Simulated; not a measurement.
# Zr3SeS2: a closer look at a trial structure, part 3 of 3

Aim: for this structure of Zr3SeS2, see whether it has a gap, which orbitals make up the states near it and how charge is shared, tighten the relaxation and compute its phonons.

DFT PBE, scalar-relativistic, plane waves, PAW.

## (6) Force constants and dispersion

Contents of input.yaml:

```yaml
crystal:
  lattice:
    - [3.5270123994, 0.0, 0.0]
    - [-1.7635061997, 3.0544823374, 0.0]
    - [0.0, 0.0, 10.3942891318]
  atoms:
    - { symbol: Zr, position: [0.0, 0.0, 0.1782754365] }
    - { symbol: Zr, position: [0.0, 0.0, 0.8217245635] }
    - { symbol: Zr, position: [0.3333333333, 0.6666666667, 0.5] }
    - { symbol: Se, position: [0.3333333333, 0.6666666667, 0.0] }
    - { symbol: S, position: [0.6666666667, 0.3333333333, 0.3405777389] }
    - { symbol: S, position: [0.6666666667, 0.3333333333, 0.6594222611] }
basis:
  ecutwfc: 420
kpoints:
  mp_grid: { grid: [12, 12, 4] }
hamiltonian:
  xc: pbe
scf:
  occupations: { method: fermi_dirac, width: 0.15 }
output:
  eigenvalues: true
phonons:
  method: dfpt
  eigenvectors: true
  qmesh: [2, 2, 1]
  temperatures: { t_max: 1000, t_step: 100 }
  qpath:
    path:
      - [[0.0, 0.0, 0.0], [0.5, 0.0, 0.0], [0.33333333, 0.33333333, 0.0], [0.0, 0.0, 0.0], [0.0, 0.0, 0.5], [0.5, 0.0, 0.5], [0.33333333, 0.33333333, 0.5], [0.0, 0.0, 0.5]]
      - [[0.5, 0.0, 0.5], [0.5, 0.0, 0.0]]
      - [[0.33333333, 0.33333333, 0.5], [0.33333333, 0.33333333, 0.0]]
    npoints: 8
```

The run is started by

```
$ dft run input.yaml --threads 1 --pin off --max-ram 2560MiB --backend cpu --events-out ev --progress --plain --runs-dir out
```

The program printed:

```text
Warning: RAYON_NUM_THREADS=1 ignored (pool sized by the plan → 1); use --threads N
band count auto-derived: 40 (N_el = 64.0; filled up to band 32; 39 by the electrons, moments and atoms)
Engine: dft, x86_64-unknown-linux-gnu
Pseudopotentials: kind: paw
Pseudopotential: Zr, paw, valence charge 12, recommended cutoff 420 eV (normal), Zr.paw
Pseudopotential: Se, paw, valence charge 16, recommended cutoff 420 eV (normal), Se.paw
Pseudopotential: S, paw, valence charge 6, recommended cutoff 420 eV (normal), S.paw
Functional definition: PBE
  parameter kappa = 0.804
  parameter beta = 0.06672455060314922
  exchange = pbe_x(kappa = kappa, mu = beta*pi^2/3)
  correlation = pbe_c(beta = beta)
Crystal: 6 atoms, lattice volume = 111.980 Å³
Basis set: ecut = 420 eV, 2177 PW (Γ), exchange–correlation on 48×48×144 points (8 copies of the dense FFT grid, shifted against one another)
Bands: 40, of which v1, the nominal top of the filled ones, is band 32 counted from 1 (31 counted from 0)
Symmetry: 12 space group operations
k-points: 57 of 576 (time reversal used)
Non-local potential: Zr, projectors of the file, l = 0: 3, l = 1: 2, l = 2: 2, l = 3: 2
Non-local potential: Se, projectors of the file, l = 0: 2, l = 1: 2, l = 2: 3, l = 3: 1
Non-local potential: S, projectors of the file, l = 0: 2, l = 1: 2, l = 2: 2
PAW form: soft (Blöchl's): semilocal exchange-correlation on the pseudo side does not see the compensation charge
PAW one-centre angular grid: Zr, 590 points (default); XC on 64 Gauss nodes
PAW one-centre angular grid: Se, 590 points (default); XC on 64 Gauss nodes
PAW one-centre angular grid: S, 110 points (default); XC on 64 Gauss nodes
Initial density: superposition of atomic densities (neutral atoms: chi_scale 0, normalization atom), corrected by the library's trained network
Initial wavefunctions: pseudopotential atomic-orbital guess
Functional: x = pbe(κ = 0.804, μ = 0.2195149727645171), c = pbe(β = 0.06672455060314922)
SCF iter   1: F=—  HF=-19833.026226 eV  |F-HF|=—  |Δ(HF+E_count)|=         —  Δρ=5.02e-3  dr2=7.48e-2  ethr=1.77e-3  ⟨swp⟩=6.2  Hψ=19816  notcnv=0
automatic band count: the SCF goes on with 48 bands, as 40 were too few: the levels above may hold too much charge
preconditioner: auto → Kerker (q_TF=auto, 2.485 Å⁻¹)  [metal: Δε(μ)=0.024 eV  Ē_g=9.408 eV  σ=0.150 eV  W_gap=0.04  n_scr=38 (ndim 8)  ℏωp=19.2 eV  f_vac=0.000  D(μ)=3.11/eV (n_scr^D=24)]
SCF iter   2: F=—  HF=-19833.020704 eV  |F-HF|=—  |Δ(HF+E_count)|=   5.52e-3  Δρ=2.99e-3  dr2=3.28e-2  ethr=1.17e-4  ⟨swp⟩=1.0  Hψ=3192  notcnv=0
SCF iter   3: F=—  HF=-19833.019040 eV  |F-HF|=—  |Δ(HF+E_count)|=   1.66e-3  Δρ=4.30e-4  dr2=1.73e-4  ethr=5.12e-5  ⟨swp⟩=1.0  Hψ=2709  notcnv=0
SCF iter   4: F=—  HF=-19833.018984 eV  |F-HF|=—  |Δ(HF+E_count)|=   5.65e-5  Δρ=1.78e-4  dr2=5.51e-5  ethr=2.71e-7  ⟨swp⟩=2.0  Hψ=4401  notcnv=0
SCF iter   5: F=—  HF=-19833.018961 eV  |F-HF|=—  |Δ(HF+E_count)|=   2.27e-5  Δρ=8.06e-5  dr2=1.04e-5  ethr=8.60e-8  ⟨swp⟩=2.0  Hψ=4204  notcnv=0
SCF iter   6: F=—  HF=-19833.018960 eV  |F-HF|=—  |Δ(HF+E_count)|=   1.49e-6  Δρ=2.06e-5  dr2=1.12e-6  ethr=1.62e-8  ⟨swp⟩=2.8  Hψ=4289  notcnv=0
SCF iter   7: F=—  HF=-19833.018959 eV  |F-HF|=—  |Δ(HF+E_count)|=   6.09e-7  Δρ=4.63e-6  dr2=1.02e-7  ethr=1.75e-9  ⟨swp⟩=2.1  Hψ=3782  notcnv=0
SCF iter   8: F=—  HF=-19833.018959 eV  |F-HF|=—  |Δ(HF+E_count)|=   5.46e-9  Δρ=1.48e-6  dr2=2.05e-8  ethr=1.59e-10  ⟨swp⟩=1.1  Hψ=2717  notcnv=0
SCF iter   9: F=—  HF=-19833.018959 eV  |F-HF|=—  |Δ(HF+E_count)|=   2.59e-9  Δρ=6.39e-7  dr2=3.59e-9  ethr=3.21e-11  ⟨swp⟩=1.0  Hψ=2711  notcnv=0
SCF iter  10: F=—  HF=-19833.018959 eV  |F-HF|=—  |Δ(HF+E_count)|=  5.09e-10  Δρ=1.76e-7  dr2=1.33e-10  ethr=5.61e-12  ⟨swp⟩=2.0  Hψ=2880  notcnv=0
SCF iter  11: F=-19833.018959 eV  HF=-19833.018959 eV  |F-HF|=0.00e0  |Δ(HF+E_count)|=  7.28e-12  Δρ=4.52e-8  dr2=4.35e-12  ethr=1.00e-12  ⟨swp⟩=6.6  Hψ=11641  notcnv=0
SCF 1 converged in 11 iterations: F = -19833.018959 eV  dr2 = 4.35e-12
phonons: the bands overlap, so this run is a metal and interpolates without the dipole-dipole term. If the crystal is really an insulator or semiconductor, its LO-TO splitting is missing
NSCF: frozen V_eff on 57 k-points
WARN: eigensolver did not converge in 2 slots of this pass, the one above among them; of largest residual over every band (k=2): 1 band(s) unlocked (lowest unlocked band 47, counted from 0; max residual 1.16e-5 eV among the unlocked bands, 1.16e-5 eV over every band); of lowest unlocked band (k=2): band 47
NSCF: frozen V_eff on 164 k-points
DFPT response loops at q = (0, 0, 0) (fractional): preconditioner auto → Kerker (q_TF=auto, 2.485 Å⁻¹) (partly filled bands, converged f_vac=0.000); β = 1.00, the filter's whole step (`scf.mixing.beta` (0.50) is not read by the response loops under this deck's `scf.mixing.preconditioner`; to damp them name `kerker` or `kerker_dos`, under which they read `scf.mixing.beta`, and type it under 1.00, their step now; both keys bind the ground state too); Broyden in place of MSR1
NSCF: frozen V_eff on 328 k-points
DFPT response loops at q = (0, -0.5, 0) (fractional): mixed as the last ones told, above
phonons.qmesh, q = [0.0000, -0.5000, 0.0000]: its response loops start from zero, take more passes and end by a threshold: the memory limit or budget leaves too little room for the subspace of the ground state's own states beside the solves, or none could be made (phonons.method)
```

It took 29 min on 1 thread of Intel Xeon Platinum 8259CL at 2.50GHz (Skylake/Cascade Lake), shared host.

The run hit its time limit, so its numbers aren't used.

## (7) Zone-centre modes

input.yaml, as its differences from that of step 6:

```diff
@@ -25,9 +25 @@
   eigenvectors: true
-  qmesh: [2, 2, 1]
-  temperatures: { t_max: 1000, t_step: 100 }
-  qpath:
-    path:
-      - [[0.0, 0.0, 0.0], [0.5, 0.0, 0.0], [0.33333333, 0.33333333, 0.0], [0.0, 0.0, 0.0], [0.0, 0.0, 0.5], [0.5, 0.0, 0.5], [0.33333333, 0.33333333, 0.5], [0.0, 0.0, 0.5]]
-      - [[0.5, 0.0, 0.5], [0.5, 0.0, 0.0]]
-      - [[0.33333333, 0.33333333, 0.5], [0.33333333, 0.33333333, 0.0]]
-    npoints: 8
```

The run is started by

```
$ dft run input.yaml --threads 1 --pin off --max-ram 2560MiB --backend cpu --events-out ev --progress --plain --runs-dir out
```

The program printed:

```text
Warning: RAYON_NUM_THREADS=1 ignored (pool sized by the plan → 1); use --threads N
band count auto-derived: 40 (N_el = 64.0; filled up to band 32; 39 by the electrons, moments and atoms)
Engine: dft, x86_64-unknown-linux-gnu
Pseudopotentials: kind: paw
Pseudopotential: Zr, paw, valence charge 12, recommended cutoff 420 eV (normal), Zr.paw
Pseudopotential: Se, paw, valence charge 16, recommended cutoff 420 eV (normal), Se.paw
Pseudopotential: S, paw, valence charge 6, recommended cutoff 420 eV (normal), S.paw
Functional definition: PBE
  parameter kappa = 0.804
  parameter beta = 0.06672455060314922
  exchange = pbe_x(kappa = kappa, mu = beta*pi^2/3)
  correlation = pbe_c(beta = beta)
Crystal: 6 atoms, lattice volume = 111.980 Å³
Basis set: ecut = 420 eV, 2177 PW (Γ), exchange–correlation on 48×48×144 points (8 copies of the dense FFT grid, shifted against one another)
Bands: 40, of which v1, the nominal top of the filled ones, is band 32 counted from 1 (31 counted from 0)
Symmetry: 12 space group operations
k-points: 164 of 576 (irreducible under 2 space group operations, time reversal used)
Non-local potential: Zr, projectors of the file, l = 0: 3, l = 1: 2, l = 2: 2, l = 3: 2
Non-local potential: Se, projectors of the file, l = 0: 2, l = 1: 2, l = 2: 3, l = 3: 1
Non-local potential: S, projectors of the file, l = 0: 2, l = 1: 2, l = 2: 2
PAW form: soft (Blöchl's): semilocal exchange-correlation on the pseudo side does not see the compensation charge
PAW one-centre angular grid: Zr, 590 points (default); XC on 64 Gauss nodes
PAW one-centre angular grid: Se, 590 points (default); XC on 64 Gauss nodes
PAW one-centre angular grid: S, 110 points (default); XC on 64 Gauss nodes
Initial density: superposition of atomic densities (neutral atoms: chi_scale 0, normalization atom), corrected by the library's trained network
Initial wavefunctions: pseudopotential atomic-orbital guess
Functional: x = pbe(κ = 0.804, μ = 0.2195149727645171), c = pbe(β = 0.06672455060314922)
SCF iter   1: F=—  HF=-19833.026131 eV  |F-HF|=—  |Δ(HF+E_count)|=         —  Δρ=5.02e-3  dr2=7.49e-2  ethr=1.77e-3  ⟨swp⟩=6.2  Hψ=57120  notcnv=0
automatic band count: the SCF goes on with 48 bands, as 40 were too few: the levels above may hold too much charge
preconditioner: auto → Kerker (q_TF=auto, 2.485 Å⁻¹)  [metal: Δε(μ)=0.024 eV  Ē_g=9.408 eV  σ=0.150 eV  W_gap=0.04  n_scr=38 (ndim 8)  ℏωp=19.2 eV  f_vac=0.000  D(μ)=3.11/eV (n_scr^D=24)]
SCF iter   2: F=—  HF=-19833.020706 eV  |F-HF|=—  |Δ(HF+E_count)|=   5.43e-3  Δρ=2.99e-3  dr2=3.28e-2  ethr=1.17e-4  ⟨swp⟩=1.0  Hψ=9184  notcnv=0
SCF iter   3: F=—  HF=-19833.019037 eV  |F-HF|=—  |Δ(HF+E_count)|=   1.67e-3  Δρ=4.32e-4  dr2=1.74e-4  ethr=5.12e-5  ⟨swp⟩=1.0  Hψ=7787  notcnv=0
SCF iter   4: F=—  HF=-19833.018981 eV  |F-HF|=—  |Δ(HF+E_count)|=   5.60e-5  Δρ=1.79e-4  dr2=5.53e-5  ethr=2.72e-7  ⟨swp⟩=2.0  Hψ=12643  notcnv=0
SCF iter   5: F=—  HF=-19833.018960 eV  |F-HF|=—  |Δ(HF+E_count)|=   2.04e-5  Δρ=7.72e-5  dr2=9.65e-6  ethr=8.63e-8  ⟨swp⟩=2.0  Hψ=12116  notcnv=0
SCF iter   6: F=—  HF=-19833.018959 eV  |F-HF|=—  |Δ(HF+E_count)|=   9.02e-7  Δρ=2.03e-5  dr2=1.08e-6  ethr=1.51e-8  ⟨swp⟩=2.9  Hψ=12815  notcnv=0
SCF iter   7: F=—  HF=-19833.018959 eV  |F-HF|=—  |Δ(HF+E_count)|=   3.70e-7  Δρ=4.55e-6  dr2=9.59e-8  ethr=1.69e-9  ⟨swp⟩=2.0  Hψ=10888  notcnv=0
SCF iter   8: F=—  HF=-19833.018959 eV  |F-HF|=—  |Δ(HF+E_count)|=   4.90e-9  Δρ=1.44e-6  dr2=1.93e-8  ethr=1.50e-10  ⟨swp⟩=1.1  Hψ=7800  notcnv=0
SCF iter   9: F=—  HF=-19833.018959 eV  |F-HF|=—  |Δ(HF+E_count)|=   2.37e-9  Δρ=6.14e-7  dr2=3.41e-9  ethr=3.01e-11  ⟨swp⟩=1.0  Hψ=7791  notcnv=0
SCF iter  10: F=—  HF=-19833.018959 eV  |F-HF|=—  |Δ(HF+E_count)|=  4.80e-10  Δρ=1.71e-7  dr2=1.26e-10  ethr=5.32e-12  ⟨swp⟩=2.0  Hψ=8260  notcnv=0
SCF iter  11: F=-19833.018959 eV  HF=-19833.018959 eV  |F-HF|=3.64e-12  |Δ(HF+E_count)|=  7.28e-12  Δρ=4.43e-8  dr2=4.28e-12  ethr=1.00e-12  ⟨swp⟩=6.8  Hψ=33506  notcnv=0
SCF 1 converged in 11 iterations: F = -19833.018959 eV  dr2 = 4.28e-12
DFPT response loops at Γ: preconditioner auto → Kerker (q_TF=auto, 2.485 Å⁻¹) (partly filled bands, converged f_vac=0.000); β = 1.00, the filter's whole step (`scf.mixing.beta` (0.50) is not read by the response loops under this deck's `scf.mixing.preconditioner`; to damp them name `kerker` or `kerker_dos`, under which they read `scf.mixing.beta`, and type it under 1.00, their step now; both keys bind the ground state too); Broyden in place of MSR1
the run's response loops start from zero, take more passes and end by a threshold: the memory limit or budget leaves too little room for the subspace of the ground state's own states beside the solves, or none could be made (phonons.method)
```

Run time: 9.8 min. Hardware: 1 thread of Intel Xeon Platinum 8259CL at 2.50GHz (Skylake/Cascade Lake), shared host.

It was stopped at the time limit.

## (8) Outcome

The summary covers parts 1 to 3.

```
                 quantity                                   value
                      gap                            none (metal)
states at the Fermi level                    1.95 per eV per cell
            Bader charges  Zr +1.41 to +1.43, Se -1.35, S -1.45 e
```

**Reading.** It comes out metallic. Of the projected weight within 0.25 eV of the Fermi level, the largest part is Zr 4d (90 %). Bader charges reach 1.4 e, so charge transfer in this metal is strong.
